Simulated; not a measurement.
# A point defect in Si: Al on a Si site, part 4 of 4

A defect calculation: Al on a Si site in Si, supercell of 32 sites, in the charges 0, -1.

DFT PBE, scalar-relativistic, plane waves, PAW. Earlier steps stand in the parts before.

## Step 14: The log goes on: Al on a Si site (a), charge -1, atoms relaxed at the host's cell

Output, continued:

```text
  atom  24  Si    -0.00153429    -0.00008892     0.00015969
  atom  25  Si    -0.00163566     0.00083809    -0.00076077
  atom  26  Si    -0.00041555     0.00025367     0.00022067
  atom  27  Si    -0.00124042    -0.00034620    -0.00085996
  atom  28  Si     0.00143721     0.00004783     0.00061541
  atom  29  Si     0.00079911     0.00037302    -0.00036023
  atom  30  Si    -0.00041208     0.00014909    -0.00129987
  atom  31  Si     0.00145833    -0.00106581    -0.00018341
  atom  32  Si    -0.00053993     0.00070829    -0.00048690
  max |Σ_I F_I| component: 9.54e-6 eV/Å
--- Charged-cell corrections in eV (Makov–Payne, q = -1.000 e, ε = 12.982) ---
  F (periodic)     = -20240.691174  (uncorrected; the corrections below are reported, never added to it)
  E_corr1          = +0.184483  (monopole, q²α_M/2εL)
  F Makov-Payne    = -20240.506692  (F + E_corr1; no measured alignment; for a localised charge, not one spread in a band: unchecked)
  no potential alignment in this run, which stands beside a crystal: run the host's input off dft write-host-input, and read the two finished runs by dft place-levels (neither reads a slab, a wire or a sheet, whose cell leaves a vacuum)
--- Band table (eV) ---
  k-point 0: bands = ["-5.1192", "-5.1191", "-5.1191", "-4.8425", "-3.2547", "-3.2546", "-3.2545", "-3.2455", "-3.2454", "-3.2452", "-3.2402", "-3.2400", "-3.1196", "-3.1195", "-3.1195", "-2.2044", "-0.4241", "-0.4240", "-0.4103", "-0.4100", "-0.4100", "-0.4085", "-0.4084", "-0.4084", "-0.1961", "-0.1960", "-0.1959", "0.6569", "2.0879", "2.0879", "2.0880", "2.1958", "2.4285", "2.4285", "2.4286", "2.4837", "2.4839", "2.4840", "2.5032", "2.5032", "2.6978", "2.6979", "2.6980", "2.8378", "3.7367", "3.7460", "3.7461", "3.7462", "3.7472", "3.7474", "3.8043", "3.8044", "3.8045", "4.1827", "4.1828", "4.1829", "5.1741", "5.1741", "5.1741", "5.1777", "5.1777", "5.5965", "5.5966", "5.5968", "7.4103", "7.4103", "7.4104", "7.4620", "7.4622", "7.4624", "7.5677", "7.5678", "7.5679", "7.5741", "7.5741", "7.6465", "7.9560", "7.9561", "7.9563", "8.3997", "9.3935", "9.3936", "9.3936", "9.4357", "9.4357", "9.6138", "9.6140", "9.6142", "10.3815", "10.3816", "10.3817", "10.4037", "10.4038", "10.4102", "10.4103", "10.4104"]
  k-point 1: bands = ["-5.5782", "-4.6283", "-4.5687", "-4.5686", "-4.3880", "-3.7481", "-3.7382", "-3.7381", "-3.6310", "-3.3418", "-2.8716", "-2.8136", "-2.8136", "-2.4217", "-1.7433", "-1.6886", "-1.6886", "-1.3589", "-0.6098", "-0.5639", "-0.5637", "-0.4670", "-0.3384", "-0.2917", "-0.2916", "0.1653", "0.5499", "1.6563", "1.7010", "1.7011", "1.7745", "1.8682", "1.8892", "1.8893", "2.1788", "2.6081", "2.6460", "2.6460", "2.6812", "3.2607", "3.2889", "3.2890", "3.3266", "3.3781", "3.3838", "3.3839", "3.4810", "3.4812", "3.4836", "3.5642", "3.7456", "3.7457", "3.9443", "4.5220", "4.5639", "4.5640", "4.5790", "4.6888", "4.7160", "4.9128", "4.9129", "5.0234", "5.4155", "5.4157", "6.6343", "7.5274", "7.9344", "7.9484", "7.9485", "7.9562", "8.0110", "8.2264", "8.2264", "8.3377", "8.3518", "8.3721", "8.4753", "8.4754", "8.6697", "8.8309", "8.8575", "8.8576", "8.9144", "9.5555", "9.5656", "9.5659", "9.6288", "9.6334", "9.6335", "9.7161", "9.7590", "9.7591", "9.7845", "9.8653", "10.0134", "10.0259"]
  k-point 2: bands = ["-5.5782", "-4.6282", "-4.5687", "-4.5686", "-4.3880", "-3.7482", "-3.7381", "-3.7381", "-3.6311", "-3.3418", "-2.8715", "-2.8137", "-2.8136", "-2.4218", "-1.7432", "-1.6886", "-1.6886", "-1.3589", "-0.6097", "-0.5638", "-0.5637", "-0.4671", "-0.3384", "-0.2917", "-0.2917", "0.1653", "0.5500", "1.6562", "1.7010", "1.7011", "1.7745", "1.8682", "1.8892", "1.8893", "2.1787", "2.6081", "2.6459", "2.6459", "2.6812", "3.2607", "3.2890", "3.2890", "3.3266", "3.3782", "3.3839", "3.3839", "3.4810", "3.4811", "3.4836", "3.5642", "3.7457", "3.7457", "3.9443", "4.5221", "4.5639", "4.5639", "4.5790", "4.6888", "4.7161", "4.9128", "4.9128", "5.0234", "5.4155", "5.4156", "6.6343", "7.5275", "7.9343", "7.9484", "7.9485", "7.9562", "8.0110", "8.2264", "8.2264", "8.3376", "8.3518", "8.3720", "8.4753", "8.4754", "8.6696", "8.8309", "8.8575", "8.8576", "8.9145", "9.5554", "9.5656", "9.5658", "9.6288", "9.6335", "9.6336", "9.7162", "9.7590", "9.7591", "9.7844", "9.8653", "10.0134", "10.0260"]
  k-point 3: bands = ["-5.5782", "-4.6283", "-4.5687", "-4.5685", "-4.3880", "-3.7481", "-3.7383", "-3.7381", "-3.6310", "-3.3418", "-2.8716", "-2.8137", "-2.8136", "-2.4217", "-1.7433", "-1.6887", "-1.6885", "-1.3589", "-0.6098", "-0.5639", "-0.5637", "-0.4670", "-0.3384", "-0.2917", "-0.2916", "0.1653", "0.5499", "1.6563", "1.7010", "1.7011", "1.7745", "1.8682", "1.8892", "1.8893", "2.1788", "2.6081", "2.6460", "2.6460", "2.6812", "3.2607", "3.2889", "3.2890", "3.3266", "3.3781", "3.3838", "3.3839", "3.4810", "3.4812", "3.4836", "3.5642", "3.7456", "3.7457", "3.9443", "4.5220", "4.5639", "4.5640", "4.5790", "4.6888", "4.7160", "4.9128", "4.9129", "5.0234", "5.4155", "5.4157", "6.6343", "7.5274", "7.9344", "7.9484", "7.9486", "7.9562", "8.0110", "8.2263", "8.2265", "8.3377", "8.3518", "8.3721", "8.4753", "8.4753", "8.6697", "8.8309", "8.8575", "8.8576", "8.9144", "9.5555", "9.5657", "9.5659", "9.6288", "9.6334", "9.6335", "9.7161", "9.7590", "9.7591", "9.7844", "9.8653", "10.0134", "10.0260"]
--- Relaxed structure (4 steps of the walk, 4 accepted, 0 SCFs on fresh bases) ---
  F+E_penalty+E_count = -20240.69117428 eV   max|allowed force component| = 2.153e-3 eV/Å
  atoms:
    - { symbol: Al, position: [0.4993362314240559, 0.00040530651929249206, 0.24973380333484332] }
    - { symbol: Si, position: [0.24686679880771495, 0.0005105354600005163, 0.49922886003407096] }
    - { symbol: Si, position: [-0.0005643499876601954, 0.00046068465348264587, 0.7497690722120196] }
    - { symbol: Si, position: [0.7489086104458708, 0.7478806828478276, 0.24982372778398076] }
    - { symbol: Si, position: [0.748947375009106, 0.0005077959597526438, -0.0028457621058246563] }
    - { symbol: Si, position: [0.49942978452413467, 0.7478024087028765, 0.4992548299032763] }
    - { symbol: Si, position: [0.25007330277355205, 0.7511047135511412, 0.7477613511386932] }
    - { symbol: Si, position: [-0.0005843881481507884, 0.5004743698122467, 0.2497765405861839] }
    - { symbol: Si, position: [-0.0026759856286567296, 0.7510054625816855, 0.0003540484592081672] }
    - { symbol: Si, position: [0.7521717724645562, 0.5025705414425705, 0.5024837352117721] }
    - { symbol: Si, position: [0.499373437210167, 0.5004250650897824, 0.7497745811822352] }
    - { symbol: Si, position: [0.246839294132923, 0.24996383877787498, 0.24983170157197643] }
    - { symbol: Si, position: [0.25010262900758967, 0.49843012157526256, 0.000417399281916489] }
    - { symbol: Si, position: [0.0014552655187160674, 0.25308759030351796, 0.5024258355394918] }
    - { symbol: Si, position: [0.7521157895100846, 0.25316028561846426, 0.7518849911269477] }
    - { symbol: Si, position: [0.4994394093332874, 0.24987050685366005, -0.002826320323403228] }
    - { symbol: Si, position: [0.7551355370099361, 0.25619448405367895, 0.5055189003501134] }
    - { symbol: Si, position: [0.4994689794553739, 0.2511161196676645, 0.7487132362160751] }
    - { symbol: Si, position: [0.24880390416794318, 0.24867833955726037, -0.0008423938620672037] }
    - { symbol: Si, position: [-0.0016254549007265473, 0.0004950551268554926, 0.5004354109901811] }
    - { symbol: Si, position: [-0.001648016796889675, 0.2511497004695185, 0.24983186795394066] }
    - { symbol: Si, position: [0.7500795642845418, 0.0004888164497891615, 0.748645153590164] }
    - { symbol: Si, position: [0.4995328969424897, 0.00048479937505485626, -0.005944492961807213] }
    - { symbol: Si, position: [0.24878544130378877, 0.749839914910604, 0.49801129587570725] }
    - { symbol: Si, position: [0.2435866242149747, 0.0004770877310242769, 0.249749777295411] }
    - { symbol: Si, position: [0.0006246165892525273, 0.7522728855236395, 0.7509696293062514] }
    - { symbol: Si, position: [0.7476178040391758, 0.7498056516507995, -0.0008786639345497526] }
    - { symbol: Si, position: [0.4995231984163774, 0.499355377538833, 0.5004820858669854] }
    - { symbol: Si, position: [0.4994887166718771, 0.744721866304477, 0.24986955064873864] }
    - { symbol: Si, position: [0.25114831673194776, 0.5015926997549839, 0.7509117277631847] }
    - { symbol: Si, position: [0.0006412913278007748, 0.5016050082776298, 0.0015783622079650894] }
    - { symbol: Si, position: [0.7500575915448457, 0.499362233458748, 0.24980001645631775] }
```

It took 39 s on 4 threads of Arm Neoverse V2, shared host; peak memory 1.4 GiB.

The steps of the relaxation:

| step | energy from step 1 (eV/cell) | largest force component (eV/Å) |
| --- | --- | --- |
| 1 | 0.0000 | 0.6063 |
| 2 | -0.0584 | 0.1139 |
| 3 | -0.0610 | 0.0021 |
| 4 | -0.0610 | 0.0022 |

Step 1 is the start. Step 4 solves the same geometry again.


The maps below use the cell's axes, with the origin moved to put the defect at the centre.

Density in a lattice plane of the grid's cell (edges 9.47 and 9.47 Å, at 0.500 of the third edge), which holds Al and Si.

Values in e/Å³, 12 rows by 12 columns:
```
0.56 0.26 0.06 0.07 0.10 0.06 0.03 0.10 0.35 0.31 0.27 0.36
0.55 0.35 0.27 0.31 0.34 0.10 0.03 0.06 0.10 0.07 0.07 0.27
0.05 0.56 0.55 0.05 0.30 0.06 0.02 0.03 0.03 0.02 0.07 0.31
0.31 0.26 0.37 0.56 0.24 0.06 0.06 0.09 0.06 0.03 0.10 0.35
0.06 0.07 0.30 0.54 0.36 0.21 0.14 0.20 0.09 0.03 0.06 0.10
0.02 0.08 0.32 0.05 0.56 0.30 0.06 0.14 0.06 0.02 0.03 0.03
0.04 0.12 0.36 0.32 0.25 0.20 0.30 0.21 0.06 0.06 0.10 0.06
0.03 0.07 0.10 0.07 0.07 0.25 0.56 0.36 0.24 0.30 0.34 0.10
0.02 0.03 0.03 0.02 0.07 0.32 0.05 0.54 0.56 0.05 0.31 0.06
0.07 0.10 0.06 0.03 0.10 0.36 0.32 0.30 0.37 0.55 0.27 0.06
0.31 0.35 0.10 0.03 0.07 0.12 0.08 0.07 0.26 0.56 0.35 0.26
0.05 0.31 0.06 0.02 0.03 0.03 0.02 0.06 0.31 0.05 0.55 0.55
```
Columns run along the first of these edges and rows up along the second, over one cell in 12 and 12 even steps from the bottom left corner. Atoms in the plane (fractional): Al at (0.50, 0.50), Si at (0.25, 0.75), Si at (1.00, 1.00), Si at (0.75, 0.25), Si at (1.00, 0.75), Si at (0.75, 1.00), Si at (0.50, 0.24), Si at (0.24, 0.50).

ELF in the same plane.

Ten even steps from ' ' (0.00) to '@' (0.97):
```
++****--                    ::++++--::**@@@@##--
@@@@##--::::::--==--..      ::++**++==++****##%%
@@%%******++==++**++::      ..--==--::::::==##@@
++--##@@@@++::--++++::          ..      ..==##**
++==@@@@@@--++::====..                  ..====::
::**@@@@**--++****--        ....        ::++++--
==++****##@@@@@@##==::....::----::      ::++**++
::..::==%%@@@@%%####**==::--====::      ..--==--
    ..++##**====%%@@@@::    ::--::          ..  
    ::++==::++++@@@@@@  ::  ..::..              
    --**++::::##@@@@++  ..==++--..              
  ..--++**++++####++++%%@@@@%%++::..::--==--..  
    ::------::::::==%%@@@@@@%%**++++==++**++::  
                ..++%%%%**==##%%%%**::--++++::  
                ..====::++--@@@@@@--++::====..  
    ..          ::====::::++@@@@##--==****==..  
::--==--..      ::++**++++**##****%%@@@@##==::..
==++**++::      ::======--::::==##@@@@%%##****++
::--++++::        ......    ..--**##++--##@@@@++
++::====..                  ..====::++--@@@@@@--
```
Columns run along the first of these edges and rows up along the second, over one cell in 24 and 20 even steps from the bottom left corner. Atoms in the plane (fractional): Al at (0.50, 0.50), Si at (0.25, 0.75), Si at (1.00, 1.00), Si at (0.75, 0.25), Si at (1.00, 0.75), Si at (0.75, 1.00), Si at (0.50, 0.24), Si at (0.24, 0.50).

Both are smooth fields of the valence electrons: close to the nuclei they are not physical.

Outside the cores ELF peaks at 0.97 on the Al–Si line, 1.2 Å from Al; 0.96 on the Si–Si line, 1.2 Å from Si.

## Step 15: Formation energy and levels

| charge | E(defect cell) - E(host) (eV) | image and alignment correction (eV) | over the neutral state, Fermi level at the valence top (eV) | formation energy (eV) | moment over the host's (μB) | largest move (Å) | neighbours |
| --- | --- | --- | --- | --- | --- | --- | --- |
| 0 | 99.567 | 0.000 | 0.000 | 1.26 | 0.50 | 0.09 | 4 Si at 2.45 Å |
| -1 | 105.161 | 0.161 | -0.249 | 1.01 | 0.00 | 0.06 | 4 Si at 2.42 Å |

Atoms are taken from and returned to the elements' standard states: Si -635.809 eV, Al -537.504 eV an atom at this level. Charged cells are corrected for image charges with the static dielectric tensor and aligned with the host's potential at far atoms (dft place-levels); the valence top of the host lies at 6.005 eV on the runs' scale, and no band-filling term is added.

| Fermi level (eV) | charge 0 | charge -1 |
| --- | --- | --- |
| 0.00 | 1.26 | 1.01 |
| 0.15 | 1.26 | 0.86 |
| 0.30 | 1.26 | 0.71 |
| 0.46 | 1.26 | 0.56 |
| 0.61 | 1.26 | 0.40 |

## Step 16: Results

This closing draws on all 4 parts. Changes of volume or cell count from the first structure of part 1.

| quantity | value |
| --- | --- |
| relaxed cell (conventional) | a = 5.470 Å, b = 5.470 Å, c = 5.470 Å, α = 90.00°, β = 90.00°, γ = 90.00° |
| space group (0.01 Å) | Fd-3m (No. 227) |
| volume | 20.46 Å³/atom |
| host gap | 0.61 eV |
| formation energy, neutral | 1.26 eV |
| moment, neutral | 0.50 μB |
| nearest atoms after relaxation, one image of each, neutral | 4 Si at 2.45 Å |
| level (0/-1) above the valence top | -0.25 eV (outside the gap) |
| step 4, run with method left out, width left out (against step 3) | refused |
| step 9, run with occupations.method cold, occupations.width 0.2, scf.algorithm density_mixing (against step 8) | 0.0 meV/atom |

The relaxed volume is 1.5 % larger than at the start. Forming the neutral defect takes 1.26 eV with the elements as reservoirs. The neutral defect changes the cell's moment by 0.50 μB (a fraction, from partly filled bands of the small cell). Among the charges computed the stable one is -1 at the valence top and stays so across the gap of 0.61 eV. In charge 0 the extra carrier would gain by moving to a band edge of the host at this level and cell size; a small cell and a semilocal functional both favour that, so a real bound level isn't ruled out. Levels are placed in the host's Kohn-Sham gap, which is usually too small at this level and squeezes them. A cell of 32 sites leaves finite-size errors of tenths of an eV, or more where the defect fills or empties host bands. Other minima may exist. Where the defect's electrons or holes spill into a band, band filling in so small a cell adds more.
